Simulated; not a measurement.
# HfIr3: response to strain

Aim: deform HfIr3 (zz strain of -1 %) and compute stress, forces and field gradients with LAPW, PAW and all-electron datasets made for the crystal.

Computed with an electronic-structure code (DFT LDA, scalar-relativistic, unless a step's input says otherwise).

### 1 The system as given

The structure is cubic, space group Pm-3m (No. 221). Conventional cell: a = 3.926 Å, b = 3.926 Å, c = 3.926 Å, α = 90.00°, β = 90.00°, γ = 90.00°. Hf (site symmetry m-3m) has 12 Ir at 2.78 Å in its first shell of neighbours. Around Ir (site symmetry 4/mmm) lie 4 Hf at 2.78 Å and 8 Ir at 2.78 Å.

Structure file:

```cif
data_structure
_symmetry_space_group_name_H-M 'Pm-3m'
_symmetry_Int_Tables_number 221
_cell_length_a 3.9260
_cell_length_b 3.9260
_cell_length_c 3.9260
_cell_angle_alpha 90.000
_cell_angle_beta 90.000
_cell_angle_gamma 90.000
_cell_volume 60.51
loop_
_atom_site_label
_atom_site_type_symbol
_atom_site_symmetry_multiplicity
_atom_site_Wyckoff_symbol
_atom_site_fract_x
_atom_site_fract_y
_atom_site_fract_z
_atom_site_occupancy
Hf1 Hf 1 a 0.00000 0.00000 0.00000 1
Ir1 Ir 3 c 0.00000 0.50000 0.50000 1
```

The file gives the conventional cell by its symmetry; the runs use the cell typed in the input.

Atoms are numbered in the order of the input: Hf1, Ir2, Ir3, Ir4.

### 2 After the deformation

Space group Pm-3m before, P4/mmm after.

### 3 All-electron LAPW

Input file input.yaml:

```yaml
crystal:
  lattice:
    - [3.926, 0.0, 0.0]
    - [0.0, 3.926, 0.0]
    - [0.0, 0.0, 3.88674]
  atoms:
    - { symbol: Hf, position: [0.0, 0.0, 0.0] }
    - { symbol: Ir, position: [0.0, 0.5, 0.5] }
    - { symbol: Ir, position: [0.5, 0.0, 0.5] }
    - { symbol: Ir, position: [0.5, 0.5, 0.0] }
kpoints:
  mp_grid: { grid: [11, 11, 11] }
  band_path:
    path:
      - [0.0, 0.0, 0.0]
      - [0.0, 0.5, 0.0]
      - [0.5, 0.5, 0.0]
      - [0.0, 0.0, 0.0]
      - [0.0, 0.0, 0.5]
      - [0.0, 0.5, 0.5]
      - [0.5, 0.5, 0.5]
      - [0.0, 0.0, 0.5]
      - [0.0, 0.5, 0.0]
    npoints: 5
scf:
  occupations: { method: fermi_dirac, width: 0.05 }
hamiltonian:
  xc: lda
  pseudopotentials: { kind: all_electron, lapw: { basis_error: 0.001 } }
output:
  forces: true
  stress: true
  eigenvalues: true
```

On the command line:

```bash
$ dft run input.yaml --threads 1 --pin off --max-ram 4096MiB --backend cpu --events-out ev --progress --plain --runs-dir out
```

Output, shortened:

```text
LAPW: plane waves up to 8.613 Å⁻¹, error target 1.0e-3 eV per atom; small_component_spin mean_spin; Hf in spheres of 1.404 Å, 42 of its electrons in bands, Dirac shells []; Ir in spheres of 1.358 Å, 41 of its electrons in bands, Dirac shells []
[...]
Pseudopotentials: kind: all_electron
Pseudopotential: Hf, LAPW, valence charge 42, Koelling and Harmon's equation, gaussian nucleus
Pseudopotential: Ir, LAPW, valence charge 41, Koelling and Harmon's equation, gaussian nucleus
Functional definition: SPW92
[...]
Crystal: 4 atoms, lattice volume = 59.908 Å³
Basis set: ecut = 282.6221718351802 eV, 619 PW (Γ), exchange–correlation at level 2
Bands: 99, of which v1, the nominal top of the filled ones, is band 83 counted from 1 (82 counted from 0)
Symmetry: 16 space group operations
Space group: P4/mmm (ITA 123), of the structure as read, at distance tolerance 3.9e-5 Å
k-points: 126 of 1331
[...]
SCF iter   1: F=—  HF=-1864272.312782 eV  |F-HF|=—  |Δ(HF+E_count)|=         —  Δρ=2.36e-2  dr2=2.29e-1  ethr=1.39e-4  ⟨swp⟩=3.0  Hψ=76793  notcnv=0
[...]
the basis was enlarged: its passes take 1.6 MiB over the memory plan, 1 of 1 planned eigensolver slots
[...]
SCF iter  12: F=-1864271.835335 eV  HF=-1864271.835335 eV  |F-HF|=6.96e-8  |Δ(HF+E_count)|=   3.89e-7  Δρ=9.73e-6  dr2=5.65e-8  ethr=8.92e-10  ⟨swp⟩=2.3  Hψ=36629  notcnv=0
[...]
NSCF: frozen V_eff on 41 k-points
SCF converged after 12 iterations
Free energy (F): -1864271.835335 eV
[...]
E sigma→0 (E₀):  -1864271.823449 eV
Entropy (-TS):   -0.023774 eV (-5.943 meV/atom)
Fermi energy:    29.275935 eV
[...]
--- Forces (eV/Å), atoms counted from 1 ---
  atom   1  Hf    -0.00000000     0.00000000     0.00000000
  atom   2  Ir    -0.00000000     0.00000000     0.00000000
  atom   3  Ir     0.00000000    -0.00000000    -0.00000000
  atom   4  Ir    -0.00000000    -0.00000000    -0.00000000
[...]
--- Stress (GPa, compression-positive) ---
       -3.908299      -0.000000      -0.000000
       -0.000000      -3.908299      -0.000000
       -0.000000      -0.000000      -1.887663
  P = ⅓ Tr σ = -3.2348 GPa (-32.348 kbar)
--- Band table (eV; the first three rows and the last of 126) ---
[...]
```

Wall time 3 min (1 thread of Intel Xeon 6975P-C (Granite Rapids), shared host); peak memory 1.8 GiB.

Read from it: pressure -3.23 GPa; no gap.

### 4 PAW with frozen cores

Input file input.yaml:

```yaml
crystal:
  lattice:
    - [3.926, 0.0, 0.0]
    - [0.0, 3.926, 0.0]
    - [0.0, 0.0, 3.88674]
  atoms:
    - { symbol: Hf, position: [0.0, 0.0, 0.0] }
    - { symbol: Ir, position: [0.0, 0.5, 0.5] }
    - { symbol: Ir, position: [0.5, 0.0, 0.5] }
    - { symbol: Ir, position: [0.5, 0.5, 0.0] }
kpoints:
  mp_grid: { grid: [11, 11, 11] }
scf:
  occupations: { method: fermi_dirac, width: 0.05 }
hamiltonian:
  xc: lda
  pseudopotentials: { kind: paw }
output:
  forces: true
  stress: true
  eigenvalues: true
  efg: { contact_densities: true }
```

On the command line:

```bash
$ dft run input.yaml --threads 1 --pin off --max-ram 4096MiB --backend cpu --events-out ev --progress --plain --runs-dir out
```

Output, shortened:

```text
Hf, Ir: output.efg is read without spin–orbit coupling, which moves field gradients at and beside such atoms by some per cent and up to a factor of two; PAW files take it under magnetization.noncollinear and magnetization.spin_orbit
[...]
Pseudopotentials: kind: paw
Pseudopotential: Hf, paw, valence charge 26, recommended cutoff 420 eV (normal)
Pseudopotential: Ir, paw, valence charge 17, recommended cutoff 420 eV (normal)
Functional definition: SPW92
[...]
Crystal: 4 atoms, lattice volume = 59.908 Å³
Basis set: ecut = 420 eV, 1189 PW (Γ)
Bands: 47, of which v1, the nominal top of the filled ones, is band 39 counted from 1 (38 counted from 0)
Symmetry: 16 space group operations
Space group: P4/mmm (ITA 123), of the structure as read, at distance tolerance 3.9e-5 Å
k-points: 126 of 1331
[...]
--- Stress (GPa, compression-positive) ---
       -3.949616      -0.000000      -0.000000
       -0.000000      -3.949616      -0.000000
       -0.000000      -0.000000      -1.930772
  P = ⅓ Tr σ = -3.2767 GPa (-32.767 kbar)
--- PAW observables at the nuclei: V_zz in 10²¹ V/m², potentials from the cell's mean, atoms counted from 1 ---
  atom   1  Hf V_zz =    +0.033112   η = 0.0000   by run symmetry: allowed
            electrostatic potential = -14194.027085 V   contact ρ = 7500253.822931 e/Å³
  atom   2  Ir V_zz =    -1.742672   η = 0.2404   by run symmetry: allowed
            electrostatic potential = -15796.896356 V   contact ρ = 11123813.814801 e/Å³
  atom   3  Ir V_zz =    -1.742672   η = 0.2404   by run symmetry: allowed
            electrostatic potential = -15796.896356 V   contact ρ = 11123813.814801 e/Å³
  atom   4  Ir V_zz =    -0.236047   η = 0.0000   by run symmetry: allowed
            electrostatic potential = -15796.889207 V   contact ρ = 11123813.090669 e/Å³
--- Band table (eV; the first three rows and the last of 126) ---
[...]
```

Run time: 10 s. Hardware: 1 thread of Intel Xeon 6975P-C (Granite Rapids), shared host; peak memory 0.62 GiB.

Result: pressure -3.28 GPa; no gap; Vzz Hf1 0.03 (η = 0.00), Ir2 -1.74 (η = 0.24), Ir4 -0.24 (η = 0.00) (10²¹ V/m²).

### 5 Datasets made for this crystal

Changes to input.yaml since step 4:

```diff
@@ -16,3 +16,3 @@
   xc: lda
-  pseudopotentials: { kind: paw }
+  pseudopotentials: { kind: all_electron, datasets: crystal }
 output:
```

On the command line:

```bash
$ dft run input.yaml --threads 1 --pin off --max-ram 4096MiB --backend cpu --events-out ev --progress --plain --runs-dir out
```

Output, shortened:

```text
[...]
band count auto-derived: 48 (N_el = 77.0; filled up to band 39; 47 by the electrons, moments and atoms)
Hf, Ir: output.efg is read without spin–orbit coupling, which moves field gradients at and beside such atoms by some per cent and up to a factor of two; PAW files take it under magnetization.noncollinear and magnetization.spin_orbit
[...]
Pseudopotentials: kind: all_electron
Pseudopotential: Hf, paw, valence charge 26, recommended cutoff 400 eV (normal), Koelling and Harmon's equation, gaussian nucleus
Pseudopotential: Ir, paw, valence charge 17, recommended cutoff 400 eV (normal), Koelling and Harmon's equation, gaussian nucleus
Functional definition: SPW92
[...]
Crystal: 4 atoms, lattice volume = 59.908 Å³
Basis set: ecut = 400 eV, 1045 PW (Γ)
Bands: 48, of which v1, the nominal top of the filled ones, is band 39 counted from 1 (38 counted from 0)
[...]
--- Stress (GPa, compression-positive) ---
       -3.909803      -0.000000      -0.000000
       -0.000000      -3.909803      -0.000000
       -0.000000      -0.000000      -1.888638
  P = ⅓ Tr σ = -3.2361 GPa (-32.361 kbar)
--- PAW observables at the nuclei: V_zz in 10²¹ V/m², potentials from the cell's mean, atoms counted from 1 ---
  atom   1  Hf V_zz =    +0.024535   η = 0.0000   by run symmetry: allowed
            electrostatic potential = -14188.104710 V   contact ρ = 7496601.518089 e/Å³
  atom   2  Ir V_zz =    -1.680676   η = 0.2364   by run symmetry: allowed
            electrostatic potential = -15790.466809 V   contact ρ = 11117237.230400 e/Å³
  atom   3  Ir V_zz =    -1.680676   η = 0.2364   by run symmetry: allowed
            electrostatic potential = -15790.466813 V   contact ρ = 11117237.230451 e/Å³
  atom   4  Ir V_zz =    -0.157039   η = 0.0000   by run symmetry: allowed
            electrostatic potential = -15790.461725 V   contact ρ = 11117236.518451 e/Å³
--- Band table (eV; the first three rows and the last of 126) ---
[...]
```

Wall time 67 s (1 thread of Intel Xeon 6975P-C (Granite Rapids), shared host); peak memory 1.7 GiB.

Result: pressure -3.24 GPa; no gap; Vzz Hf1 0.02 (η = 0.00), Ir2 -1.68 (η = 0.24), Ir4 -0.16 (η = 0.00) (10²¹ V/m²).

### 6 Side by side

Stress (GPa, compression positive):

| method | xx | yy | zz | yz | xz | xy |
| --- | --- | --- | --- | --- | --- | --- |
| LAPW | -3.91 | -3.91 | -1.89 | 0.00 | 0.00 | 0.00 |
| PAW | -3.95 | -3.95 | -1.93 | 0.00 | 0.00 | 0.00 |
| crystal datasets | -3.91 | -3.91 | -1.89 | 0.00 | 0.00 | 0.00 |

```
          method  pressure (GPa)  Vzz Hf1 (10²¹ V/m²)  Vzz Ir2 (10²¹ V/m²)  Vzz Ir4 (10²¹ V/m²)  SCF cycles, by the record's count
            LAPW           -3.23                    –                    –                    –                                 12
             PAW           -3.28                 0.03                -1.74                -0.24                                  7
crystal datasets           -3.24                 0.02                -1.68                -0.16                                 11
```

### 7 Outcome

```
                                 quantity                                              value
                                 pressure  LAPW -3.23, PAW -3.28, crystal datasets -3.24 GPa
largest shear or deviatoric stress (LAPW)                                           1.35 GPa
```

What this shows: The largest part of the stress beyond the pressure is 1.35 GPa in size, in the zz component; the atoms are carried along and not relaxed. No run of the undeformed cell stands beside it, so pressure and stress hold what the given cell had before the change, as far as its symmetry allows. PAW: stress within 0.05 GPa of LAPW. Crystal datasets: stress within 0.01 GPa of LAPW. Spin-orbit coupling is left out, though the cell holds Ir; in elements this heavy it can shift bands and gaps by tenths of an eV.
